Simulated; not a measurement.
# C2H5BrSi: a spread of methods and bases, part 2 of 2

Gaussian basis; the settings change from run to run. The steps go on from the part before.

### Step 7. wB97M-V/6-31G*

Set apart from the defaults: multiplicity 3.

File in.yaml:

```yaml
crystal:
  periodic: [false, false, false]
  atoms:
    - {symbol: C, position_ang: [-0.405817, 1.503790, -0.203175]}
    - {symbol: C, position_ang: [0.453632, 0.497430, -0.339723]}
    - {symbol: Si, position_ang: [0.141654, -1.157486, 0.421355]}
    - {symbol: Br, position_ang: [-0.025684, -2.710934, -1.167920]}
    - {symbol: H, position_ang: [-1.333417, 1.391871, 0.351446]}
    - {symbol: H, position_ang: [-0.224590, 2.482347, -0.638776]}
    - {symbol: H, position_ang: [1.365232, 0.657144, -0.911959]}
    - {symbol: H, position_ang: [1.254962, -1.586098, 1.301404]}
    - {symbol: H, position_ang: [-1.137373, -1.124465, 1.170146]}
basis:
  gaussian: {orbitals: "6-31G*"}
magnetization: {spin_polarized: true, initial_magnetization: 2}
hamiltonian: {xc: {name: wB97M-V}}
output: {forces: true}
```

Run with:

```console
$ dft run in.yaml --threads 4 --pin off --events-out ev --progress --plain --max-ram 10444MiB
```

Standard output:

```text
Functional definition: wB97M-V
  name "wB97M-V"
  cite "Mardirossian & Head-Gordon, J. Chem. Phys. 144, 214110 (2016) doi:10.1063/1.4952647"
  cite "Becke, J. Chem. Phys. 107, 8554 (1997) doi:10.1063/1.475007"
  cite "Vydrov & Van Voorhis, J. Chem. Phys. 133, 244103 (2010) doi:10.1063/1.3521275"
  # Of w^i u^j: cxij and so on, Table III.
  parameter omega = 0.3/bohr
  parameter cx = 0.15
  parameter cx01 = 1.007
  parameter cx10 = 0.259
  parameter css00 = 0.443
  parameter css04 = -1.437
  parameter css10 = -4.535
  parameter css20 = -3.390
  parameter css43 = 4.278
  parameter cos00 = 1.000
  parameter cos10 = 1.358
  parameter cos20 = 2.924
  parameter cos21 = -8.812
  parameter cos60 = -1.390
  parameter cos61 = 9.142
  parameter b = 6.0
  parameter c = 0.01
  gx(w, u) = 1 - cx + cx01*u + cx10*w
  gss(w, u) = css00 + css04*u^4 + css10*w + css20*w^2 + css43*w^4*u^3
  gos(w, u) = cos00 + cos10*w + (cos20 + cos21*u)*w^2 + (cos60 + cos61*u)*w^6
  exchange = spin_sum(e_x_unif_sr(omega)*gx(b97_w, b97_u_x)) + cx*exact_x_sr(omega) + exact_x_lr(omega)
  correlation = spin_sum(e_c_pw_mod_same_spin*gss(b97_w, b97_u_same))
      + integral(e_c_pw_mod_opposite_spin*gos(b97_w_opposite, b97_u_opposite)) + vv10(b, c)
942 factors; integrals over basis functions are off by at most 7.5e-4 eV
237 factors; integrals over basis functions are off by at most 4.2e-6 eV
mean field evaluation 1: about -80051.6068 eV, gradient 3.4e1 eV
mean field evaluation 2: about -80040.7262 eV, gradient 5.5e1 eV
mean field evaluation 4: about -80060.2707 eV, gradient 4.6e0 eV
mean field evaluation 8: about -80061.0054 eV, gradient 4.8e-1 eV
mean field evaluation 16: about -80061.0914 eV, gradient 1.7e-2 eV
mean field -80061.09142131 eV, -2942.1908423762 hartree, gradient 3.6e-5 eV, S^2 2.005551; 0 other end points of the search recorded, 0 dependent functions left out
the calculation of the forces begins
reference -80061.09145991 eV, -2942.1908437946 hartree; 34, 32 occupied and 60, 62 virtual orbitals, 942 factors
Total energy: -80061.09145991 eV, -2942.1908437946 hartree
Atom 0 at    -0.405817     1.503790    -0.203175 Å, force    -6.459632     7.960436     0.772673 eV/Å
Atom 1 at     0.453632     0.497430    -0.339723 Å, force     6.152103    -7.930749    -0.507594 eV/Å
Atom 2 at     0.141654    -1.157486     0.421355 Å, force     0.435500     0.354639     0.005559 eV/Å
Atom 3 at    -0.025684    -2.710934    -1.167920 Å, force    -0.049485    -0.296205    -0.216271 eV/Å
Atom 4 at    -1.333417     1.391871     0.351446 Å, force     0.007943     0.116917    -0.053038 eV/Å
Atom 5 at    -0.224590     2.482347    -0.638776 Å, force    -0.115336    -0.010955     0.062358 eV/Å
Atom 6 at     1.365232     0.657144    -0.911959 Å, force     0.025098    -0.129465    -0.003013 eV/Å
Atom 7 at     1.254962    -1.586098     1.301404 Å, force    -0.042675    -0.100317    -0.028418 eV/Å
Atom 8 at    -1.137373    -1.124465     1.170146 Å, force     0.046484     0.035698    -0.032255 eV/Å
Dipole moment:     0.063285     0.489320     0.173441 e Å
```

Wall time 7 s (4 threads of Intel Xeon at 2.60GHz, shared host); peak memory 0.5 GiB.

Largest force 10.281 eV/Å, dipole 2.51 D, ⟨S²⟩ 2.006.

### Step 8. BHLYP/6-31G

Options: charge +1, multiplicity 2, D3(BJ) with three-body dispersion.

Edit in.yaml of step 7 so:

```diff
@@ -13,5 +13,6 @@
 basis:
-  gaussian: {orbitals: "6-31G*"}
-magnetization: {spin_polarized: true, initial_magnetization: 2}
-hamiltonian: {xc: {name: wB97M-V}}
+  gaussian: {orbitals: 6-31G}
+total_charge: 1
+magnetization: {spin_polarized: true, initial_magnetization: 1}
+hamiltonian: {xc: {name: BHLYP}, dispersion: d3bjatm}
 output: {forces: true}
```

Same command.

Standard output:

```text
Functional definition: BHLYP
  name "BHLYP"
  cite "Becke, J. Chem. Phys. 98, 1372 (1993) doi:10.1063/1.464304"
  cite "Becke, Phys. Rev. A 38, 3098 (1988) doi:10.1103/PhysRevA.38.3098"
  cite "Lee, Yang & Parr, Phys. Rev. B 37, 785 (1988) doi:10.1103/PhysRevB.37.785"
  parameter a = 0.5
  exchange = (1 - a)*b88_x + a*exact_x
  correlation = lyp_c
813 factors; integrals over basis functions are off by at most 5.1e-4 eV
mean field evaluation 1: about -80050.2821 eV, gradient 3.0e1 eV
mean field evaluation 2: about -80044.4371 eV, gradient 4.1e1 eV
mean field evaluation 4: about -80055.4517 eV, gradient 3.6e0 eV
mean field evaluation 8: about -80055.5803 eV, gradient 6.9e-1 eV
mean field evaluation 16: about -80055.7716 eV, gradient 3.3e-2 eV
mean field evaluation 32: about -80055.7304 eV, gradient 2.3e0 eV
mean field -80055.77160590 eV, -2941.9953427660 hartree, gradient 5.6e-6 eV, S^2 0.765666; 4 other end points of the search recorded, 0 dependent functions left out
the calculation of the forces begins
reference -80055.77176814 eV, -2941.9953487283 hartree; 33, 32 occupied and 37, 38 virtual orbitals, 813 factors
Total energy: -80056.09450050 eV, -2942.0072089237 hartree
Atom 0 at    -0.405817     1.503790    -0.203175 Å, force    -2.288200     2.356402     0.116586 eV/Å
Atom 1 at     0.453632     0.497430    -0.339723 Å, force     2.265329    -1.399672    -1.197199 eV/Å
Atom 2 at     0.141654    -1.157486     0.421355 Å, force     0.264256    -0.177080     2.893433 eV/Å
Atom 3 at    -0.025684    -2.710934    -1.167920 Å, force    -0.142334    -0.689344    -1.430647 eV/Å
Atom 4 at    -1.333417     1.391871     0.351446 Å, force     0.062316     0.047993    -0.371228 eV/Å
Atom 5 at    -0.224590     2.482347    -0.638776 Å, force     0.161416    -0.089226     0.466161 eV/Å
Atom 6 at     1.365232     0.657144    -0.911959 Å, force    -0.312736    -0.227081    -0.078709 eV/Å
Atom 7 at     1.254962    -1.586098     1.301404 Å, force     0.005007     0.088523    -0.178233 eV/Å
Atom 8 at    -1.137373    -1.124465     1.170146 Å, force    -0.015054     0.089487    -0.220164 eV/Å
Dipole moment:    -0.012957     1.437588     0.408567 e Å
```

It took 3.1 s on 4 threads of Intel Xeon at 2.60GHz, shared host; peak memory 0.47 GiB.

Largest force 3.287 eV/Å, ⟨S²⟩ 0.766.

### Step 9. wPBEh/x2c-TZVPPall

Edit in.yaml of step 8 so:

```diff
@@ -13,6 +13,4 @@
 basis:
-  gaussian: {orbitals: 6-31G}
-total_charge: 1
-magnetization: {spin_polarized: true, initial_magnetization: 1}
-hamiltonian: {xc: {name: BHLYP}, dispersion: d3bjatm}
+  gaussian: {orbitals: x2c-TZVPPall}
+hamiltonian: {xc: {name: wPBEh}}
 output: {forces: true}
```

Same command.

Standard output:

```text
Functional definition: wPBEh
  name "wPBEh"
  cite "Heyd, Scuseria & Ernzerhof, J. Chem. Phys. 118, 8207 (2003) doi:10.1063/1.1564060"
  cite "Krukau, Vydrov, Izmaylov & Scuseria, J. Chem. Phys. 125, 224106 (2006) doi:10.1063/1.2404663"
  cite "Heyd & Scuseria, J. Chem. Phys. 120, 7274 (2004) doi:10.1063/1.1668634"
  cite "Ernzerhof & Perdew, J. Chem. Phys. 109, 3313 (1998) doi:10.1063/1.476928"
  cite "Perdew, Burke & Ernzerhof, Phys. Rev. Lett. 77, 3865 (1996) doi:10.1103/PhysRevLett.77.3865"
  parent pbe
  parameter a = 0.25
  parameter omega = 0.11/bohr
  exchange = wpbe_x - a*pbe_x_sr(omega) + a*exact_x_sr(omega)
  correlation = pbe_c
1371 factors; their error is unknown
104 factors; integrals over basis functions are off by at most 4.2e-7 eV
mean field evaluation 1: about -80952.4684 eV, gradient 5.0e1 eV
mean field evaluation 2: about -80946.8277 eV, gradient 6.5e1 eV
mean field evaluation 4: about -80958.6375 eV, gradient 2.4e0 eV
mean field evaluation 8: about -80958.9247 eV, gradient 8.3e-2 eV
mean field evaluation 16: about -80958.9247 eV, gradient 4.0e-5 eV
mean field -80958.92468028 eV, -2975.1856060701 hartree, gradient 4.0e-5 eV, S^2 0.000000; 0 other end points of the search recorded, 0 dependent functions left out
the calculation of the forces begins
reference -80958.92471986 eV, -2975.1856075246 hartree; 33, 33 occupied and 189, 189 virtual orbitals, 1371 factors
Total energy: -80958.92471986 eV, -2975.1856075246 hartree
Relativity: scalar
Atom 0 at    -0.405817     1.503790    -0.203175 Å, force    -0.008312     0.021912    -0.001525 eV/Å
Atom 1 at     0.453632     0.497430    -0.339723 Å, force     0.007115     0.025647    -0.006281 eV/Å
Atom 2 at     0.141654    -1.157486     0.421355 Å, force     0.000915    -0.005898     0.018992 eV/Å
Atom 3 at    -0.025684    -2.710934    -1.167920 Å, force    -0.000326    -0.019858    -0.006331 eV/Å
Atom 4 at    -1.333417     1.391871     0.351446 Å, force     0.031577     0.006143    -0.017201 eV/Å
Atom 5 at    -0.224590     2.482347    -0.638776 Å, force    -0.006697    -0.032603     0.014129 eV/Å
Atom 6 at     1.365232     0.657144    -0.911959 Å, force    -0.027704    -0.003685     0.020112 eV/Å
Atom 7 at     1.254962    -1.586098     1.301404 Å, force    -0.018562     0.007384    -0.012744 eV/Å
Atom 8 at    -1.137373    -1.124465     1.170146 Å, force     0.021995     0.000957    -0.009151 eV/Å
Dipole moment:     0.017791     0.395876     0.130384 e Å
```

Run time: 3.7 s. Hardware: 4 threads of Intel Xeon at 2.60GHz, shared host; peak memory 0.69 GiB.

Largest force 0.036 eV/Å, dipole 2.00 D.

### Step 10. r2SCANh/def2-SVPD

This run has charge -1, multiplicity 2, restricted open-shell orbitals, finite nuclei, D3(BJ) dispersion.

Edit in.yaml of step 9 so:

```diff
@@ -13,4 +13,5 @@
 basis:
-  gaussian: {orbitals: x2c-TZVPPall}
-hamiltonian: {xc: {name: wPBEh}}
-output: {forces: true}
+  gaussian: {orbitals: def2-SVPD, nuclear_model: gaussian}
+total_charge: -1
+magnetization: {spin_polarized: false, initial_magnetization: 1}
+hamiltonian: {xc: {name: r2SCANh}, dispersion: d3bj}
```

The command is unchanged.

Standard output:

```text
Warning: the engine holds no damping parameters fitted to this dispersion correction and functional, so the run takes those fitted to r2scanh beside the three-body term, which d3bj leaves out (hamiltonian.dispersion, under Limitations)
Functional definition: r2SCANh
  name "r2SCANh"
  cite "Bursch, Neugebauer, Ehlert & Grimme, J. Chem. Phys. 156, 134105 (2022) doi:10.1063/5.0086040"
  cite "Furness, Kaplan, Ning, Perdew & Sun, J. Phys. Chem. Lett. 11, 8208 (2020) doi:10.1021/acs.jpclett.0c02405"
  cite "Furness, Kaplan, Ning, Perdew & Sun, J. Phys. Chem. Lett. 11, 9248 (2020) doi:10.1021/acs.jpclett.0c03077"
  parent r2scan
  parameter a = 0.1
  parameter k0 = 0.174
  parameter k1 = 0.065
  parameter a1 = 4.9479
  exchange = (1 - a)*r2scan_x(k0 = k0, k1 = k1, a1 = a1) + a*exact_x
  correlation = r2scan_c
1333 factors; their error is unknown
mean field evaluation 1: about -80058.5849 eV, gradient 4.3e1 eV
mean field evaluation 2: about -80033.0940 eV, gradient 9.3e1 eV
mean field evaluation 4: about -80063.7125 eV, gradient 9.7e0 eV
mean field evaluation 8: about -80064.2189 eV, gradient 1.8e-1 eV
mean field evaluation 16: about -80064.2675 eV, gradient 1.3e-3 eV
mean field evaluation 32: about -80064.1832 eV, gradient 1.3e0 eV
mean field -80064.26752664 eV, -2942.3075620944 hartree, gradient 4.5e-5 eV, S^2 0.750000; 6 other end points of the search recorded, 0 dependent functions left out
reference -80064.26755065 eV, -2942.3075629766 hartree; 34, 33 occupied and 111, 112 virtual orbitals, 1333 factors
Total energy: -80064.33217378 eV, -2942.3099378329 hartree
```

Wall time 10 s (4 threads of Intel Xeon at 2.60GHz, shared host); peak memory 0.68 GiB.

### Step 11. The runs in one table

| level | charge | multiplicity | geometry | functions | energy (eV) | time |
| --- | --- | --- | --- | --- | --- | --- |
| BHLYP/cc-pVTZ | 0 | 1 | scaled | 207 | -80078.851 | 2 s |
| BCCD(T)/STO-3G | 0 | 1 | relaxed | 42 | -79136.296 | 0.3 s |
| B3LYP/6-31G | 0 | 1 | relaxed | 70 | -80069.147 | 1.1 s |
| SPW92/cc-pVTZ-DK | 0 | 1 | shaken | 207 | -80817.363 | 6 s |
| PBE0-DH/STO-3G | 0 | 1 | relaxed | 42 | -79183.988 | 0.85 s |
| wB97M-V/6-31G* | 0 | 3 | relaxed | 94 | -80061.091 | 7 s |
| BHLYP/6-31G | 1 | 2 | relaxed | 70 | -80056.095 | 3.1 s |
| wPBEh/x2c-TZVPPall | 0 | 1 | relaxed | 222 | -80958.925 | 3.7 s |
| r2SCANh/def2-SVPD | -1 | 2 | relaxed | 145 | -80064.332 | 10 s |

### Step 12. What came out

This closing draws on all 2 parts.

```
                                         quantity                    value
                                             runs                        9
                                         quickest    BCCD(T)/STO-3G, 0.3 s
                                          slowest  r2SCANh/def2-SVPD, 10 s
spread of total energies, same state and geometry                1822.6 eV
                  dipole, same state and geometry           2.00 to 2.84 D
```

r2SCANh/def2-SVPD took 33 times as long as BCCD(T)/STO-3G. The jobs differ in tasks and options as well as level. The totals spread over 1823 eV; they can't be compared across methods or bases. Some of these runs are scalar-relativistic and others not, which shifts the totals of all-electron atoms past neon by several eV an atom and more; core potentials, where a basis has them, take the core out of the total altogether. At the PBE0-D4/def2-TZVP geometry and in the same state, the sound runs without point charges leave forces up to 1.78 eV/Å (B3LYP/6-31G).
